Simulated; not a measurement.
**GeF₂ (triplet): one geometry, many settings at a displaced geometry (v2)**

What do other methods and options give for GeF₂ (triplet) at this geometry, and how long do they take?

Program: an electronic-structure code, Gaussian basis. Level of theory: the settings change from run to run. These are calculated values, not measurements.

28 further runs of the same task are left out: 5 for a known fault of the program, 7 that didn't finish, 16 set aside as unsound or not needed. Runs told in other sessions of the task aren't counted.

## Step 1: What is computed

The geometry is a PBE0/def2-TZVP stationary point (not a proven minimum) with its atoms shifted at random (size 0.100 Å). No spin-orbit coupling is included. The filled d shell of Ge may be among the frozen orbitals whatever the setting's name suggests.

3 atoms, charge 0, spin multiplicity 3.

Atoms are counted from 1 here; the program's logs count them from 0.

Bond lengths: Ge1–F2 1.741 Å, Ge1–F3 1.730 Å. Angles: F2–Ge1–F3 113.7°.

Coordinates:

| atom | x (Å) | y (Å) | z (Å) |
| --- | --- | --- | --- |
| Ge1 | 0.0435 | -0.3232 | -0.0026 |
| F2 | -0.1214 | 0.6341 | -1.4472 |
| F3 | -0.0448 | 0.6017 | 1.4571 |

## Step 2: BCCD(T) on UHF/cc-pVDZ

File in.yaml:

```yaml
crystal:
  periodic: [false, false, false]
  atoms:
    - {symbol: Ge, position_ang: [0.043467, -0.323198, -0.002577]}
    - {symbol: F, position_ang: [-0.121407, 0.634083, -1.447232]}
    - {symbol: F, position_ang: [-0.044787, 0.601659, 1.457086]}
basis:
  gaussian: {orbitals: cc-pVDZ}
magnetization: {spin_polarized: true, initial_magnetization: 2}
correlation: {method: bccd_t, electrons: outside_noble_gas}
```

On the command line:

```
dft run in.yaml --threads 1 --pin off --events-out ev --progress --plain --max-ram 2393MiB
```

The program printed:

```text
Functional definition: HF
  name "HF"
  cite "Fock, Z. Phys. 61, 126 (1930) doi:10.1007/BF01340294"
  parent pbe
  exchange = exact_x
  correlation = 0
590 factors; integrals over basis functions are off by at most 6.1e-4 eV
mean field evaluation 1: about -61881.3348 eV, gradient 2.2e1 eV
mean field evaluation 2: about -61881.3609 eV, gradient 2.2e1 eV
mean field evaluation 4: about -61883.7087 eV, gradient 2.3e0 eV
mean field evaluation 8: about -61883.8104 eV, gradient 2.3e-1 eV
mean field evaluation 16: about -61883.8117 eV, gradient 1.7e-6 eV
mean field evaluation 32: about -61879.9035 eV, gradient 6.7e-1 eV
mean field -61883.81168719 eV, -2274.1881331503 hartree, gradient 1.7e-6 eV, S^2 2.007143; 0 other end points of the search recorded, 0 dependent functions left out
16 core orbitals not correlated: weight in the atoms' cores, before any rotation towards them, 0.946 or more for the frozen orbitals, at most 0.052 for the correlated occupied ones
reference -61883.81168719 eV, -2274.1881331503 hartree; 10, 8 occupied and 29, 31 virtual orbitals, 590 factors
second order -11.78902417 eV of doubles, -0.00000000 eV of singles
cycle   1  -11.56934064 eV  change    2.2e-1 eV  update   9.6e-2
cycle   2  -11.84938115 eV  change   -2.8e-1 eV  update   3.4e-2
cycle   3  -11.93059294 eV  change   -8.1e-2 eV  update   2.1e-2
cycle   4  -11.91537501 eV  change    1.5e-2 eV  update   6.5e-3
cycle   5  -11.90872583 eV  change    6.6e-3 eV  update   3.0e-3
cycle   6  -11.90994657 eV  change   -1.2e-3 eV  update   1.3e-3
cycle   7  -11.91031540 eV  change   -3.7e-4 eV  update   7.4e-4
cycle   8  -11.91024931 eV  change    6.6e-5 eV  update   2.6e-4
cycle   9  -11.91028784 eV  change   -3.9e-5 eV  update   1.2e-4
cycle  10  -11.91028441 eV  change    3.4e-6 eV  update   4.2e-5
cycle  11  -11.91027505 eV  change    9.4e-6 eV  update   2.3e-5
cycle  12  -11.91028505 eV  change   -1.0e-5 eV  update   8.9e-6
perturbative correction -0.27606273 eV, -0.0101451184 hartree
Total energy: -61895.99803498 eV, -2274.6359731710 hartree
```

Wall time 2.5 s (1 thread of Arm Neoverse V2, shared host).

From the report: ⟨S²⟩ of the determinant 2.007 (pure triplet: 2.00); correlation -12.1863 eV; largest double amplitude 0.02.

## Step 3: MP2 on ROHF/cc-pVDZ

Changes to in.yaml since step 2:

```diff
@@ -8,3 +8,3 @@
   gaussian: {orbitals: cc-pVDZ}
-magnetization: {spin_polarized: true, initial_magnetization: 2}
-correlation: {method: bccd_t, electrons: outside_noble_gas}
+magnetization: {spin_polarized: false, initial_magnetization: 2}
+correlation: {method: mp2, electrons: outside_noble_gas}
```

Same command.

The program printed:

```text
Functional definition: HF
  name "HF"
  cite "Fock, Z. Phys. 61, 126 (1930) doi:10.1007/BF01340294"
  parent pbe
  exchange = exact_x
  correlation = 0
590 factors; integrals over basis functions are off by at most 6.1e-4 eV
mean field evaluation 1: about -61881.1783 eV, gradient 3.2e1 eV
mean field evaluation 2: about -61881.2014 eV, gradient 3.2e1 eV
mean field evaluation 4: about -61883.6808 eV, gradient 2.4e0 eV
mean field evaluation 8: about -61883.7380 eV, gradient 2.1e-1 eV
mean field -61883.73836504 eV, -2274.1854386108 hartree, gradient 3.1e-6 eV, S^2 2.000000; 0 other end points of the search recorded, 0 dependent functions left out
mean field evaluation 16: about -61881.3609 eV, gradient 2.2e1 eV
16 core orbitals not correlated: weight in the atoms' cores, before any rotation towards them, 0.952 or more for the frozen orbitals, at most 0.046 for the correlated occupied ones
reference -61883.73836504 eV, -2274.1854386108 hartree; 10, 8 occupied and 29, 31 virtual orbitals, 590 factors
second order -11.81772148 eV of doubles, -0.03068288 eV of singles
Total energy: -61895.58676941 eV, -2274.6208594401 hartree
```

It took 0.96 s on 1 thread of Arm Neoverse V2, shared host.

## Step 4: CCSD(T) on UHF/cc-pVDZ

Changes to in.yaml since step 3:

```diff
@@ -8,3 +8,4 @@
   gaussian: {orbitals: cc-pVDZ}
-magnetization: {spin_polarized: false, initial_magnetization: 2}
-correlation: {method: mp2, electrons: outside_noble_gas}
+magnetization: {spin_polarized: true, initial_magnetization: 2}
+hamiltonian: {pseudopotentials: {relativity: scalar}}
+correlation: {method: ccsd_t, electrons: outside_noble_gas}
```

The command is unchanged.

The program printed:

```text
Functional definition: HF
  name "HF"
  cite "Fock, Z. Phys. 61, 126 (1930) doi:10.1007/BF01340294"
  parent pbe
  exchange = exact_x
  correlation = 0
590 factors; integrals over basis functions are off by at most 6.1e-4 eV
mean field evaluation 1: about -62351.3971 eV, gradient 2.2e1 eV
mean field evaluation 2: about -62351.4222 eV, gradient 2.2e1 eV
mean field evaluation 4: about -62353.7420 eV, gradient 2.3e0 eV
mean field evaluation 8: about -62353.8407 eV, gradient 2.3e-1 eV
mean field evaluation 16: about -62353.8421 eV, gradient 1.7e-6 eV
mean field evaluation 32: about -62349.9882 eV, gradient 6.6e-1 eV
mean field evaluation 64: about -62349.8182 eV, gradient 7.2e-2 eV
mean field -62353.84210269 eV, -2291.4614323217 hartree, gradient 1.7e-6 eV, S^2 2.008236; 0 other end points of the search recorded, 0 dependent functions left out
16 core orbitals not correlated: weight in the atoms' cores, before any rotation towards them, 0.939 or more for the frozen orbitals, at most 0.059 for the correlated occupied ones
reference -62353.84210269 eV, -2291.4614323217 hartree; 10, 8 occupied and 29, 31 virtual orbitals, 590 factors
second order -11.81374551 eV of doubles, -0.00000000 eV of singles
cycle   1  -11.60084939 eV  change    2.1e-1 eV  update   9.7e-2
cycle   2  -11.88886625 eV  change   -2.9e-1 eV  update   3.1e-2
cycle   3  -11.98848986 eV  change   -1.0e-1 eV  update   2.0e-2
cycle   4  -11.98332892 eV  change    5.2e-3 eV  update   5.9e-3
cycle   5  -11.97921270 eV  change    4.1e-3 eV  update   3.0e-3
cycle   6  -11.98075091 eV  change   -1.5e-3 eV  update   1.3e-3
cycle   7  -11.98125281 eV  change   -5.0e-4 eV  update   6.7e-4
cycle   8  -11.98117816 eV  change    7.5e-5 eV  update   2.5e-4
cycle   9  -11.98121626 eV  change   -3.8e-5 eV  update   1.2e-4
cycle  10  -11.98119246 eV  change    2.4e-5 eV  update   4.3e-5
cycle  11  -11.98119746 eV  change   -5.0e-6 eV  update   2.1e-5
perturbative correction -0.23048090 eV, -0.0084700169 hartree
Total energy: -62366.05378105 eV, -2291.9102032241 hartree
Relativity: scalar
```

Wall time 2.2 s (1 thread of Arm Neoverse V2, shared host).

From the report: ⟨S²⟩ of the determinant 2.008 (pure triplet: 2.00); correlation -12.2117 eV; T1 0.019; largest double amplitude 0.02.

## Step 5: HF (UHF)/cc-pVDZ

Changes to in.yaml since step 4:

```diff
@@ -9,3 +9,3 @@
 magnetization: {spin_polarized: true, initial_magnetization: 2}
-hamiltonian: {pseudopotentials: {relativity: scalar}}
-correlation: {method: ccsd_t, electrons: outside_noble_gas}
+hamiltonian: {xc: hf}
+output: {forces: true, orbitals: {seedname: orbitals}}
```

Same command.

The program printed:

```text
Functional definition: HF
  name "HF"
  cite "Fock, Z. Phys. 61, 126 (1930) doi:10.1007/BF01340294"
  parent pbe
  exchange = exact_x
  correlation = 0
590 factors; integrals over basis functions are off by at most 6.1e-4 eV
mean field evaluation 1: about -61881.3348 eV, gradient 2.2e1 eV
mean field evaluation 2: about -61881.3609 eV, gradient 2.2e1 eV
mean field evaluation 4: about -61883.7087 eV, gradient 2.3e0 eV
mean field evaluation 8: about -61883.8104 eV, gradient 2.3e-1 eV
mean field -61883.81168719 eV, -2274.1881331503 hartree, gradient 3.0e-5 eV, S^2 2.007143; 0 other end points of the search recorded, 0 dependent functions left out
the calculation of the forces begins
reference -61883.81168719 eV, -2274.1881331503 hartree; 26, 24 occupied and 29, 31 virtual orbitals, 590 factors
Total energy: -61883.81168719 eV, -2274.1881331503 hartree
Atom 0 at     0.043467    -0.323198    -0.002577 Å, force     0.003021    -0.071853    -0.267572 eV/Å
Atom 1 at    -0.121407     0.634083    -1.447232 Å, force     0.010650    -0.050803     0.153033 eV/Å
Atom 2 at    -0.044787     0.601659     1.457086 Å, force    -0.013671     0.122656     0.114539 eV/Å
Dipole moment:     0.077356    -0.574100     0.001268 e Å
```

Run time: 0.99 s. Hardware: 1 thread of Arm Neoverse V2, shared host.

From the report: ⟨S²⟩ of the determinant 2.007 (pure triplet: 2.00).

## Step 6: MP2 on UHF/def2-SVP

Changes to in.yaml since step 5:

```diff
@@ -7,5 +7,4 @@
 basis:
-  gaussian: {orbitals: cc-pVDZ}
+  gaussian: {orbitals: def2-SVP}
 magnetization: {spin_polarized: true, initial_magnetization: 2}
-hamiltonian: {xc: hf}
-output: {forces: true, orbitals: {seedname: orbitals}}
+correlation: {method: mp2, electrons: valence}
```

Same command.

The program printed:

```text
Functional definition: HF
  name "HF"
  cite "Fock, Z. Phys. 61, 126 (1930) doi:10.1007/BF01340294"
  parent pbe
  exchange = exact_x
  correlation = 0
569 factors; integrals over basis functions are off by at most 5.2e-4 eV
mean field evaluation 1: about -61870.3806 eV, gradient 2.3e1 eV
mean field evaluation 2: about -61870.4035 eV, gradient 2.3e1 eV
mean field evaluation 4: about -61872.7808 eV, gradient 2.4e0 eV
mean field evaluation 8: about -61872.8808 eV, gradient 3.1e-1 eV
mean field evaluation 16: about -61872.8829 eV, gradient 2.1e-6 eV
mean field -61872.88291624 eV, -2273.7865082255 hartree, gradient 2.1e-6 eV, S^2 2.006334; 0 other end points of the search recorded, 0 dependent functions left out
11 core orbitals not correlated: weight in the atoms' cores, before any rotation towards them, 1.000 or more for the frozen orbitals, at most 0.000 for the correlated occupied ones
reference -61872.88291624 eV, -2273.7865082255 hartree; 15, 13 occupied and 34, 36 virtual orbitals, 569 factors
second order -15.22182709 eV of doubles, -0.00000000 eV of singles
Total energy: -61888.10474333 eV, -2274.3459000532 hartree
```

It took 0.69 s on 1 thread of Arm Neoverse V2, shared host.

From the report: ⟨S²⟩ of the determinant 2.006 (pure triplet: 2.00).

## Step 7: The runs in one table

Where basis and cores are those of an earlier UCCSDT(Q)/cc-pVDZ run (-61896.0451 eV), and the records show the same count of frozen orbitals and kind of state, the miss against it is given; a blank cell means that this couldn't be shown.

| level | correlated | functions | energy (eV) | from UCCSDT(Q) (meV) | time |
| --- | --- | --- | --- | --- | --- |
| BCCD(T) on UHF/cc-pVDZ | outside noble gas | 55 | -61895.9980 | 47.1 | 2.5 s |
| MP2 on ROHF/cc-pVDZ | outside noble gas | 55 | -61895.5868 | 458.4 | 0.96 s |
| CCSD(T) on UHF/cc-pVDZ (relativity set) | outside noble gas | 55 | -62366.0538 |  | 2.2 s |
| HF (UHF)/cc-pVDZ |  | 55 | -61883.8117 | 12233.4 | 0.99 s |
| MP2 on UHF/def2-SVP | valence | 60 | -61888.1047 |  | 0.69 s |

## Step 8: What came out

```
quantity                          value
    runs                              5
quickest    MP2 on UHF/def2-SVP, 0.69 s
 slowest  BCCD(T) on UHF/cc-pVDZ, 2.5 s
```

**Reading.** Total energies in different bases, with other cores or another treatment of relativity can't be set against each other. «valence» and «outside noble gas» are the program's key words; the logs give how many orbitals each freezes, and for Ga to Kr the 3d shell needn't follow the word's plain sense. BCCD(T) on UHF/cc-pVDZ took 4 times as long as MP2 on UHF/def2-SVP; the jobs differ in more than the method. Among the correlated runs with a miss given, it spans +47 to +458 meV. Hartree-Fock, CASSCF and CASCI lack dynamic correlation by design.
